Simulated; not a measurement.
The system is EuCuBi.

```
Bi Eu Cu
1.0
     4.66805    0.00000    0.00000
    -2.33403    4.04265    0.00000
     0.00000    0.00000    8.58726
Bi Eu Cu
2 2 2
Direct
  0.33333 0.66667 0.25000
  0.66667 0.33333 0.75000
  0.00000 0.00000 0.00000
  0.00000 0.00000 0.50000
  0.66667 0.33333 0.25000
  0.33333 0.66667 0.75000
```

The cell is a database's computed one.

| Item | Value |
| --- | --- |
| Program | unnamed code |
| Task | relaxation of cell and atoms |
| Functional | PBEsol |
| Potentials or basis | built-in PAW |
| Cutoff | 420 eV (not typed: the program's choice for these potentials) |
| k mesh | 7 × 7 × 3 |
| Occupations | fermi-dirac, width 0.05 eV |
| Spin | collinear spin, ferromagnetic start |
| Starting moments | [0.0, 0.0, 7.0, 7.0, 0.6, 0.6] μB |

At the start: volume 27.01 Å³/atom.

Problem. How do energy, volume and symmetry change on relaxing?

Solution. It ends after 6 steps and the volume is 24.60 Å³/atom (-8.9 %); space group P6_3/mmc (No. 194, to 0.05 Å); moment 13.98 μB per cell.

The path:
```
step  energy change (eV)  largest force (eV/Å)  volume (Å³)
   1              0.0000                0.0000       162.05
   2             -0.1717                0.0000       147.24
   3             -0.1806                0.0000       148.43
   4             -0.1828                0.0000       147.80
   5             -0.1829                0.0000       147.61
   6             -0.1768                0.0000       147.61
```

Final structure:
```
CELL_PARAMETERS angstrom
4.57575 0.00000 0.00000
-2.28787 3.96271 0.00000
0.00000 0.00000 8.14093
ATOMIC_POSITIONS crystal
Bi 0.33333 0.66667 0.25000
Bi 0.66667 0.33333 0.75000
Eu 0.00000 0.00000 0.00000
Eu 0.00000 0.00000 0.50000
Cu 0.66667 0.33333 0.25000
Cu 0.33333 0.66667 0.75000
```

Caveat: the plane-wave basis is chosen anew once the cell has moved, so the energies of steps on either side of that aren't comparable; without U or exact exchange the f levels are misplaced, which can close gaps and shift moments and volumes; the PAW data sets come from PBE, with cores solved anew for the run's functional, which leaves a small shift of forces and pressure.

Time and hardware: the PBEsol cell relaxation behind this (6 atoms in its input) took 2 min on 2 threads of Arm Neoverse V1, with a peak memory of 0.69 GiB. The command was `dft run input.yaml --threads 2 --pin off --max-ram 5632MiB --backend cpu --events-out ev --progress --plain --runs-dir out`. The host was shared with other jobs. The program was a development build.
